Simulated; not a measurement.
**ScSi2: what a guessed cell relaxes into**

Where does this trial cell of ScSi2 go when cell and atoms are let free?

Program: an electronic-structure code. Level of theory: DFT PBE, scalar-relativistic, plane waves, PAW. These are calculated values, not measurements.

## Step 1: Starting point

It takes space group Fm-3m (No. 225, cubic). Conventional cell: a = 5.921 Å, b = 5.921 Å, c = 5.921 Å, α = 90.00°, β = 90.00°, γ = 90.00°. Sc (site symmetry m-3m) is surrounded by 8 Si at 2.56 Å. Around Si (site symmetry -43m) lie 4 Sc at 2.56 Å.

Coordinates:

```xyz
3
Lattice="0.0000 2.9607 2.9607 2.9607 0.0000 2.9607 2.9607 2.9607 0.0000" Properties=species:S:1:pos:R:3 pbc="T T T"
Sc    0.0000    0.0000    0.0000
Si    1.4804    1.4804    1.4804
Si    4.4411    4.4411    4.4411
```

A structure generator made this guess: species swapped into a database cell of Na2S (Fm-3m, No. 225), with Si on the Na sites and Sc on the S sites. The dimensions are guesses.

## Step 2: A first look at the guess

The input, input.yaml:

```yaml
crystal:
  lattice:
    - [0.0, 2.96073284, 2.96073284]
    - [2.96073284, 0.0, 2.96073284]
    - [2.96073284, 2.96073284, 0.0]
  atoms:
    - { symbol: Sc, position: [0.0, 0.0, 0.0] }
    - { symbol: Si, position: [0.25, 0.25, 0.25] }
    - { symbol: Si, position: [0.75, 0.75, 0.75] }
basis:
  ecutwfc: 420
kpoints:
  mp_grid: { grid: [6, 6, 6] }
hamiltonian:
  xc: pbe
scf:
  occupations: { method: gaussian, width: 0.1 }
  lower_state_search: "off"
output:
  forces: true
  stress: true
  eigenvalues: true
```

On the command line:

```console
$ dft run input.yaml --threads 1 --pin off --max-ram 2560MiB --backend cpu --events-out ev --progress --plain --runs-dir out
```

Standard output (excerpt; [...] marks lines left out):

```text
Warning: RAYON_NUM_THREADS=1 ignored (pool sized by the plan → 1); use --threads N
[...]
Pseudopotentials: kind: paw
Pseudopotential: Sc, paw, valence charge 11, recommended cutoff 420 eV (normal), Sc.paw
Pseudopotential: Si, paw, valence charge 4, recommended cutoff 420 eV (normal), Si.paw
Functional definition: PBE
[...]
Crystal: 3 atoms, lattice volume = 51.907 Å³
Basis set: ecut = 420 eV, 965 PW (Γ), exchange–correlation on 60×60×60 points (8 copies of the dense FFT grid, shifted against one another)
Bands: 14, of which v1, the nominal top of the filled ones, is band 10 counted from 1 (9 counted from 0)
Symmetry: 48 space group operations
Space group: Fm-3m (ITA 225), of the structure as read, at distance tolerance 3.7e-5 Å
k-points: 16 of 216
[...]
SCF iter   1: F=—  HF=-3406.815525 eV  |F-HF|=—  |Δ(HF+E_count)|=         —  Δρ=4.93e-3  dr2=2.21e-2  ethr=1.77e-3  ⟨swp⟩=4.9  Hψ=1320  notcnv=0
[...]
SCF iter   6: F=-3406.810795 eV  HF=-3406.810795 eV  |F-HF|=1.17e-8  |Δ(HF+E_count)|=   6.23e-7  Δρ=6.08e-6  dr2=2.64e-8  ethr=5.26e-10  ⟨swp⟩=6.9  Hψ=1059  notcnv=0
[...]
SCF converged after 6 iterations
Free energy (F): -3406.810795 eV
[...]
E sigma→0 (E₀):  -3406.805056 eV
Entropy (-TS):   -0.011477 eV (-3.826 meV/atom)
Fermi energy:    10.042664 eV
[...]
--- Forces (eV/Å), atoms counted from 1 ---
  atom   1  Sc    -0.00000000     0.00000000    -0.00000000
  atom   2  Si     0.00000000    -0.00000000    -0.00000000
  atom   3  Si     0.00000000    -0.00000000     0.00000000
[...]
--- Stress (GPa, compression-positive) ---
       13.548191       0.000000      -0.000000
       -0.000000      13.548191      -0.000000
       -0.000000       0.000000      13.548191
  P = ⅓ Tr σ = 13.5482 GPa (135.482 kbar)
--- Band table (eV; the first three rows and the last of 16) ---
  k-point 0: bands = ["-38.7601", "-17.5362", "-17.5362", "-17.5362", "-1.1379", "6.8467", "6.8467", "6.8467", "7.6134", "10.8936", "10.8936", "13.8028", "13.8028", "13.8028"]
[...]
```

Run time: 0.8 s. Hardware: 1 thread of Arm Neoverse V2, shared host; peak memory 0.29 GiB.

From the probe: pressure 13.5 GPa, largest force 0.00 eV/Å, gap on this mesh none (metal). A cheap, loose relaxation comes first.

## Step 3: A loose first relaxation

Changes to input.yaml since step 2:

```diff
@@ -22 +22,6 @@
   eigenvalues: true
+relax:
+  adjacent_minimum: "off"
+  f_tol: 0.04
+  max_steps: 70
+  cell: { stress_tol: 0.4 }
```

On the command line:

```console
$ dft run input.yaml --threads 1 --pin off --max-ram 2560MiB --backend cpu --events-out ev --progress --plain --runs-dir out
```

Standard output:

```text
Warning: RAYON_NUM_THREADS=1 ignored (pool sized by the plan → 1); use --threads N
Engine: dft, aarch64-unknown-linux-gnu
Pseudopotentials: kind: paw
Pseudopotential: Sc, paw, valence charge 11, recommended cutoff 420 eV (normal), Sc.paw
Pseudopotential: Si, paw, valence charge 4, recommended cutoff 420 eV (normal), Si.paw
Functional definition: PBE
  parameter kappa = 0.804
  parameter beta = 0.06672455060314922
  exchange = pbe_x(kappa = kappa, mu = beta*pi^2/3)
  correlation = pbe_c(beta = beta)
Crystal: 3 atoms, lattice volume = 51.907 Å³
Basis set: ecut = 420 eV, 965 PW (Γ), exchange–correlation on 60×60×60 points (8 copies of the dense FFT grid, shifted against one another)
Bands: 14, of which v1, the nominal top of the filled ones, is band 10 counted from 1 (9 counted from 0)
Symmetry: 48 space group operations
Space group: Fm-3m (ITA 225), of the structure as read, at distance tolerance 3.7e-5 Å
k-points: 16 of 216
Non-local potential: Sc, projectors of the file, l = 0: 3, l = 1: 2, l = 2: 3, l = 3: 1
Non-local potential: Si, projectors of the file, l = 0: 2, l = 1: 2, l = 2: 2
PAW form: soft (Blöchl's): semilocal exchange-correlation on the pseudo side does not see the compensation charge
PAW one-centre angular grid: Sc, 590 points (default); XC on 64 Gauss nodes
PAW one-centre angular grid: Si, 110 points (default); XC on 64 Gauss nodes
Initial density: superposition of atomic densities (neutral atoms: chi_scale 0, normalization atom), corrected by the library's trained network
Initial wavefunctions: pseudopotential atomic-orbital guess
Functional: x = pbe(κ = 0.804, μ = 0.2195149727645171), c = pbe(β = 0.06672455060314922)
SCF iter   1: F=—  HF=-3406.815525 eV  |F-HF|=—  |Δ(HF+E_count)|=         —  Δρ=4.93e-3  dr2=2.21e-2  ethr=1.77e-3  ⟨swp⟩=4.9  Hψ=1320  notcnv=0
preconditioner: auto → Kerker (q_TF=auto, 2.308 Å⁻¹)  [metal: Δε(μ)=0.096 eV  Ē_g=6.485 eV  σ=0.100 eV  W_gap=0.45  n_scr=14 (ndim 8)  ℏωp=17.1 eV  f_vac=0.000  D(μ)=2.49/eV (n_scr^D=14)]
SCF iter   2: F=—  HF=-3406.810860 eV  |F-HF|=—  |Δ(HF+E_count)|=   4.67e-3  Δρ=1.47e-3  dr2=1.56e-3  ethr=1.16e-4  ⟨swp⟩=2.0  Hψ=391  notcnv=0  defer=2
SCF iter   3: F=—  HF=-3406.810724 eV  |F-HF|=—  |Δ(HF+E_count)|=   1.36e-4  Δρ=5.71e-4  dr2=1.18e-4  ethr=8.24e-6  ⟨swp⟩=2.0  Hψ=265  notcnv=0  defer=2
SCF iter   4: F=—  HF=-3406.810785 eV  |F-HF|=—  |Δ(HF+E_count)|=   6.10e-5  Δρ=9.26e-5  dr2=5.73e-6  ethr=6.19e-7  ⟨swp⟩=2.5  Hψ=352  notcnv=0  defer=2
SCF iter   5: F=—  HF=-3406.810794 eV  |F-HF|=—  |Δ(HF+E_count)|=   9.38e-6  Δρ=2.87e-5  dr2=7.28e-7  ethr=3.02e-8  ⟨swp⟩=2.1  Hψ=306  notcnv=0  defer=2
SCF iter   6: F=-3406.810795 eV  HF=-3406.810795 eV  |F-HF|=1.17e-8  |Δ(HF+E_count)|=   6.23e-7  Δρ=6.08e-6  dr2=2.64e-8  ethr=5.26e-10  ⟨swp⟩=6.9  Hψ=1059  notcnv=0
SCF 1 converged in 6 iterations: F = -3406.810795 eV  dr2 = 2.64e-8
relax step   1: F+E_penalty+E_count = -3406.81079457 eV  Δ(F+E_penalty+E_count) = +0.000e0 eV  max|allowed force component| = 1.696e-17 eV/Å  Δτ_max = 0.0000 Å  P = +13.548 GPa  Ω = 51.907 Å³  (6 SCF iters, dr2 threshold 1.00e-7 eV, accepted)
Crystal: 3 atoms, lattice volume = 59.119 Å³
Basis set: ecut = 420 eV, 1139 PW (Γ), exchange–correlation on 60×60×60 points (8 copies of the dense FFT grid, shifted against one another)
Initial density: handed on by an earlier stage of this run
Initial wavefunctions: those handed on with the density
iter 1 solved again at ethr=4.60e-4 eV; its pass at ethr=3.10e-3 eV (dr2=8.74e-2 eV) is discarded
SCF iter   1: F=—  HF=-3407.141247 eV  |F-HF|=—  |Δ(HF+E_count)|=         —  Δρ=8.44e-3  dr2=8.77e-2  ethr=4.60e-4  ⟨swp⟩=1.0  Hψ=1467  notcnv=0
preconditioner: auto → Kerker (q_TF=auto, 2.258 Å⁻¹)  [metal: Δε(μ)=0.070 eV  Ē_g=6.008 eV  σ=0.100 eV  W_gap=0.38  n_scr=14 (ndim 8)  ℏωp=16.0 eV  f_vac=0.007  D(μ)=3.38/eV (n_scr^D=26)]
SCF iter   2: F=—  HF=-3407.125108 eV  |F-HF|=—  |Δ(HF+E_count)|=   1.61e-2  Δρ=3.34e-3  dr2=1.38e-2  ethr=4.60e-4  ⟨swp⟩=2.1  Hψ=338  notcnv=0
SCF iter   3: F=—  HF=-3407.123899 eV  |F-HF|=—  |Δ(HF+E_count)|=   1.21e-3  Δρ=1.73e-3  dr2=3.63e-3  ethr=7.26e-5  ⟨swp⟩=1.8  Hψ=254  notcnv=0
SCF iter   4: F=—  HF=-3407.124964 eV  |F-HF|=—  |Δ(HF+E_count)|=   1.06e-3  Δρ=5.07e-4  dr2=3.13e-4  ethr=1.91e-5  ⟨swp⟩=2.4  Hψ=297  notcnv=0
SCF iter   5: F=—  HF=-3407.125290 eV  |F-HF|=—  |Δ(HF+E_count)|=   3.26e-4  Δρ=1.36e-4  dr2=1.35e-5  ethr=1.65e-6  ⟨swp⟩=2.0  Hψ=310  notcnv=0
SCF iter   6: F=—  HF=-3407.125337 eV  |F-HF|=—  |Δ(HF+E_count)|=   4.71e-5  Δρ=2.61e-5  dr2=4.49e-7  ethr=7.09e-8  ⟨swp⟩=2.0  Hψ=315  notcnv=0
SCF iter   7: F=-3407.125338 eV  HF=-3407.125338 eV  |F-HF|=3.77e-8  |Δ(HF+E_count)|=   6.53e-7  Δρ=4.49e-6  dr2=1.02e-8  ethr=1.58e-9  ⟨swp⟩=5.4  Hψ=965  notcnv=0
SCF 2 converged in 7 iterations: F = -3407.125338 eV  dr2 = 1.02e-8
relax step   2: F+E_penalty+E_count = -3407.12533789 eV  Δ(F+E_penalty+E_count) = -3.145e-1 eV  max|allowed force component| = 6.862e-17 eV/Å  Δτ_max = 0.0000 Å  P = +1.457 GPa  Ω = 59.119 Å³  energy of the carried Pulay correction = -1.251e-3 eV  (7 SCF iters, dr2 threshold 3.00e-7 eV, accepted)
Crystal: 3 atoms, lattice volume = 60.125 Å³
Basis set: ecut = 420 eV, 1211 PW (Γ), exchange–correlation on 60×60×60 points (8 copies of the dense FFT grid, shifted against one another)
iter 1 solved again at ethr=7.64e-6 eV; its pass at ethr=3.10e-3 eV (dr2=1.45e-3 eV) is discarded
SCF iter   1: F=—  HF=-3407.130798 eV  |F-HF|=—  |Δ(HF+E_count)|=         —  Δρ=1.04e-3  dr2=1.37e-3  ethr=7.64e-6  ⟨swp⟩=1.9  Hψ=1374  notcnv=0
preconditioner: auto → Kerker (q_TF=auto, 2.252 Å⁻¹)  [metal: Δε(μ)=0.087 eV  Ē_g=5.851 eV  σ=0.100 eV  W_gap=0.46  n_scr=14 (ndim 8)  ℏωp=15.9 eV  f_vac=0.000  D(μ)=3.49/eV (n_scr^D=26)]
SCF iter   2: F=—  HF=-3407.130541 eV  |F-HF|=—  |Δ(HF+E_count)|=   2.56e-4  Δρ=4.00e-4  dr2=1.95e-4  ethr=7.23e-6  ⟨swp⟩=1.9  Hψ=267  notcnv=0
SCF iter   3: F=—  HF=-3407.130542 eV  |F-HF|=—  |Δ(HF+E_count)|=   6.41e-7  Δρ=2.19e-4  dr2=5.94e-5  ethr=1.03e-6  ⟨swp⟩=1.4  Hψ=244  notcnv=0
SCF iter   4: F=—  HF=-3407.130551 eV  |F-HF|=—  |Δ(HF+E_count)|=   8.99e-6  Δρ=6.10e-5  dr2=4.50e-6  ethr=3.13e-7  ⟨swp⟩=2.6  Hψ=308  notcnv=0
SCF iter   5: F=-3407.130555 eV  HF=-3407.130555 eV  |F-HF|=1.96e-7  |Δ(HF+E_count)|=   3.99e-6  Δρ=1.57e-5  dr2=1.96e-7  ethr=1.58e-9  ⟨swp⟩=3.3  Hψ=885  notcnv=0
SCF 3 converged in 5 iterations: F = -3407.130555 eV  dr2 = 1.96e-7
relax step   3: F+E_penalty+E_count = -3407.13055489 eV  Δ(F+E_penalty+E_count) = -5.217e-3 eV  max|allowed force component| = 1.018e-16 eV/Å  Δτ_max = 0.0000 Å  P = +0.276 GPa  Ω = 60.125 Å³  energy of the carried Pulay correction = -1.412e-3 eV  (5 SCF iters, dr2 threshold 3.00e-7 eV, accepted)
Initial wavefunctions: pseudopotential atomic-orbital guess (no wavefunctions were taken with the density)
iter 1 solved again at ethr=1.94e-8 eV; its pass at ethr=3.10e-3 eV (dr2=3.69e-6 eV) is discarded
SCF iter   1: F=—  HF=-3407.132544 eV  |F-HF|=—  |Δ(HF+E_count)|=         —  Δρ=1.61e-4  dr2=2.25e-6  ethr=1.94e-8  ⟨swp⟩=3.5  Hψ=1965  notcnv=0
preconditioner: auto → Kerker (q_TF=auto, 2.252 Å⁻¹)  [metal: Δε(μ)=0.092 eV  Ē_g=5.839 eV  σ=0.100 eV  W_gap=0.48  n_scr=14 (ndim 8)  ℏωp=15.9 eV  f_vac=0.000  D(μ)=3.48/eV (n_scr^D=26)]
SCF iter   2: F=—  HF=-3407.132575 eV  |F-HF|=—  |Δ(HF+E_count)|=   3.11e-5  Δρ=8.32e-5  dr2=5.52e-7  ethr=1.19e-8  ⟨swp⟩=2.8  Hψ=396  notcnv=0
SCF iter   3: F=—  HF=-3407.132578 eV  |F-HF|=—  |Δ(HF+E_count)|=   3.09e-6  Δρ=1.71e-5  dr2=4.28e-8  ethr=2.90e-9  ⟨swp⟩=2.0  Hψ=314  notcnv=0
SCF iter   4: F=—  HF=-3407.132578 eV  |F-HF|=—  |Δ(HF+E_count)|=   1.45e-7  Δρ=2.43e-6  dr2=6.60e-9  ethr=2.25e-10  ⟨swp⟩=2.4  Hψ=350  notcnv=0
SCF iter   5: F=-3407.132578 eV  HF=-3407.132578 eV  |F-HF|=4.28e-10  |Δ(HF+E_count)|=   1.42e-8  Δρ=8.63e-7  dr2=6.86e-10  ethr=1.01e-11  ⟨swp⟩=4.6  Hψ=742  notcnv=0
SCF 4 converged in 5 iterations: F = -3407.132578 eV  dr2 = 6.86e-10
relax step   4: F+E_penalty+E_count = -3407.13257803 eV  Δ(F+E_penalty+E_count) = -2.023e-3 eV  max|allowed force component| = 8.635e-17 eV/Å  Δτ_max = 0.0000 Å  P = +0.304 GPa  Ω = 60.125 Å³  stress off target by 3.04e-1 GPa  SCF on the basis re-selected at this cell (its energy is not comparable with the rows above)  (5 SCF iters)
basis re-selected at this cell: Δ(F+E_penalty+E_count) = -2.023e-3 eV, ΔP = +0.028 GPa vs the last step (what re-selecting the basis moved, of the pressure what is left beyond the Pulay correction that the steps carried, after the strain that the cell walked since its last selection, with what the two solves' SCF thresholds leave and, on support functions, any second-order correction that the steps lacked; it is no measure of the basis error at this ecutwfc). This SCF's stress stands 3.04e-1 GPa from its target on what of the cell is left free (relax.cell.stress_tol is 4.00e-1 GPa) and its largest allowed force component is 8.64e-17 eV/Å (relax.f_tol is 4.00e-2 eV/Å): within both
SCF converged after 5 iterations
Free energy (F): -3407.132578 eV
Harris-Foulkes:  -3407.132578 eV  (|F-HF|=4.28e-10)
Internal energy: -3407.115185 eV  (E = F + TS)
E sigma→0 (E₀):  -3407.123881 eV
Entropy (-TS):   -0.017393 eV (-5.798 meV/atom)
Fermi energy:    8.231071 eV
--- Per-component energies (eV) ---
  E_band       = -155.019585
  E_kinetic    = 341.086414
  E_local      = -1056.101826  (includes V_loc(G=0)·N_el)
  E_nonlocal   = 134.765085
  E_hartree    = 384.330075
  E_xc         = -214.829673
  E_vxc        = -222.776298  (∫ρ·V_xc dr)
  E_paw        = -1980.439561  (= ΣΔE_a)
  E_vpaw       = -120.652924  (= ΣTr[D̂ρ^β])
  E_aug_tail   = 0.000027  (compensation charges beyond the density's cutoff)
  E_ewald      = -1015.925725
  E_smearing   = -0.017393  (= −TS)
  E_closure    = 0.000000  (closes the sum)
  Σ components = -3407.132578   (vs F -3407.132578, Δ=0.00e0)
--- Forces (eV/Å), atoms counted from 1 ---
  atom   1  Sc     0.00000000    -0.00000000     0.00000000
  atom   2  Si     0.00000000     0.00000000     0.00000000
  atom   3  Si    -0.00000000    -0.00000000    -0.00000000
  max |Σ_I F_I| component: 7.40e-17 eV/Å
--- Stress (GPa, compression-positive) ---
        0.303722      -0.000000      -0.000000
       -0.000000       0.303722       0.000000
       -0.000000      -0.000000       0.303722
  P = ⅓ Tr σ = 0.3037 GPa (3.037 kbar)
--- Band table (eV; the first three rows and the last of 16) ---
  k-point 0: bands = ["-40.9895", "-19.6896", "-19.6896", "-19.6896", "-2.1407", "5.0841", "5.4987", "5.4987", "5.4987", "9.2490", "9.2490", "11.4853", "11.4853", "11.4853"]
  k-point 1: bands = ["-40.9892", "-19.6975", "-19.6907", "-19.6907", "-1.8336", "3.4489", "5.6570", "5.6570", "7.2442", "8.7359", "8.7359", "10.3245", "11.3056", "11.3056"]
  k-point 2: bands = ["-40.9885", "-19.7132", "-19.6931", "-19.6931", "-0.9731", "1.8366", "6.0086", "6.0086", "8.1630", "8.1630", "8.2777", "8.9189", "10.3714", "10.3714"]
  k-point 15: bands = ["-40.9876", "-19.7161", "-19.7059", "-19.7009", "0.6608", "1.3176", "3.7332", "4.8191", "6.6606", "8.2866", "8.9840", "9.8221", "10.4858", "12.5474"]
--- Relaxed structure (3 steps of the walk, 3 accepted, 1 SCFs on fresh bases) ---
  F+E_penalty+E_count = -3407.13257803 eV   max|allowed force component| = 8.635e-17 eV/Å   (the final SCF, on the basis selected at the relaxed cell)
  cell:  # Å, volume = 60.1250 Å³
    - [-6.114446439474709e-34, 3.109388845875026, 3.109388845875026]
    - [3.109388845875026, 6.114446439474706e-34, 3.109388845875026]
    - [3.109388845875026, 3.109388845875026, 1.019074406579118e-33]
  atoms:
    - { symbol: Sc, position: [-1.3740774515102353e-33, 7.238688236715553e-34, 6.635064247866617e-34] }
    - { symbol: Si, position: [0.25, 0.25, 0.25] }
    - { symbol: Si, position: [0.7500000000000001, 0.7500000000000001, 0.7500000000000001] }
```

It took 3.3 s on 1 thread of Arm Neoverse V2, shared host; peak memory 0.31 GiB.

Relaxation path:

| step | energy from step 1 (eV/cell) | largest force component (eV/Å) | pressure (GPa) | volume (Å³) |
| --- | --- | --- | --- | --- |
| 1 | 0.0000 | 0.0000 | 13.55 | 51.91 |
| 2 | -0.3145 | 0.0000 | 1.46 | 59.12 |
| 3 | -0.3198 | 0.0000 | 0.28 | 60.13 |
| 4 | -0.3218 | 0.0000 | 0.30 | 60.13 |

Step 1 is the start. Step 4 repeats the geometry before it on a plane-wave basis chosen anew for that cell, so its energy need not be comparable with the rows above.

Lengths and angles in the start's conventional setting:

|  | before | after | change |
| --- | --- | --- | --- |
| a (Å) | 5.921 | 6.219 | +5.0 % |
| b (Å) | 5.921 | 6.219 | +5.0 % |
| c (Å) | 5.921 | 6.219 | +5.0 % |
| volume (Å³/atom) | 17.30 | 20.04 | +15.8 % |
| shortest distance (Å) | 2.564 | 2.693 | +5.0 % |
| space group (0.01 Å) | Fm-3m | Fm-3m | same |

Forces and stress were held to the start's 48 operations: a distortion of lower symmetry was not tested.

## Step 4: Spin check on a coarse mesh

The input, input.yaml:

```yaml
crystal:
  lattice:
    - [0.0, 3.1093888459, 3.1093888459]
    - [3.1093888459, 0.0, 3.1093888459]
    - [3.1093888459, 3.1093888459, 0.0]
  atoms:
    - { symbol: Sc, position: [0.0, 0.0, 0.0], spin: 1.0 }
    - { symbol: Si, position: [0.25, 0.25, 0.25] }
    - { symbol: Si, position: [0.75, 0.75, 0.75] }
basis:
  ecutwfc: 420
kpoints:
  mp_grid: { grid: [6, 6, 6] }
hamiltonian:
  xc: pbe
scf:
  occupations: { method: gaussian, width: 0.1 }
  lower_state_search: "off"
output:
  forces: true
  stress: true
  eigenvalues: true
  populations: true
magnetization:
  spin_polarized: true
```

On the command line:

```console
$ dft run input.yaml --threads 1 --pin off --max-ram 2560MiB --backend cpu --events-out ev --progress --plain --runs-dir out
```

Standard output (excerpt; [...] marks lines left out):

```text
[...]
SCF converged after 14 iterations
Magnetization: -0.0000 μB (9.5000 up, 9.5000 down)
Absolute magnetization: 0.0000 μB (∫|ρ↑−ρ↓|, with the PAW one-centre terms)
Spin contamination: 0.0000 ħ² per cell (⟨S²⟩ above its minimum at these occupations)
Per-site moments (μB) at R_I (Å): [(-3.888070152428239e-6, 1.110784013952268), (-9.381428942942206e-7, 1.110784013952268), (-9.381428943045608e-7, 1.110784013952268)]
Free energy (F): -3407.132578 eV
[...]
E sigma→0 (E₀):  -3407.123881 eV
Entropy (-TS):   -0.017393 eV (-5.798 meV/atom)
Fermi energy:    8.231063 eV
[...]
--- Forces (eV/Å), atoms counted from 1 ---
  atom   1  Sc    -0.00000000     0.00000000     0.00000000
  atom   2  Si     0.00000000    -0.00000000     0.00000000
  atom   3  Si     0.00000000     0.00000000     0.00000000
[...]
--- Stress (GPa, compression-positive) ---
        0.303753       0.000000       0.000000
       -0.000000       0.303753       0.000000
       -0.000000       0.000000       0.303753
  P = ⅓ Tr σ = 0.3038 GPa (3.038 kbar)
--- Band table (eV; the first three rows and the last of 32) ---
  k-point 0 ↑: bands = ["-40.9895", "-19.6896", "-19.6896", "-19.6896", "-2.1407", "5.0841", "5.4987", "5.4987", "5.4987", "9.2490", "9.2490", "11.4853", "11.4853", "11.4853"]
[...]
--- Löwdin populations: 3 sites ---
  site symbol       q [e]    m [muB]
     0     Sc     10.4919    -0.0000
     1     Si      4.2001    -0.0000
     2     Si      4.2001    -0.0000
  spilling = 0.005676 (of n_electrons = 19.000000)
```

Run time: 2.5 s. Hardware: 1 thread of Arm Neoverse V2, shared host; peak memory 0.3 GiB.

By site:

| atom | Löwdin electrons |
| --- | --- |
| Sc1 | 10.49 |
| Si2 | 4.20 |
| Si3 | 4.20 |

The same cell is solved with trial moments on Sc. The largest site moment that stays is 0.00 μB and the cell's total 0.00 μB. The workflow keeps spin only above 0.25 μB on a site, so the next run goes without spin.

(Continued in part 2 of 2.)
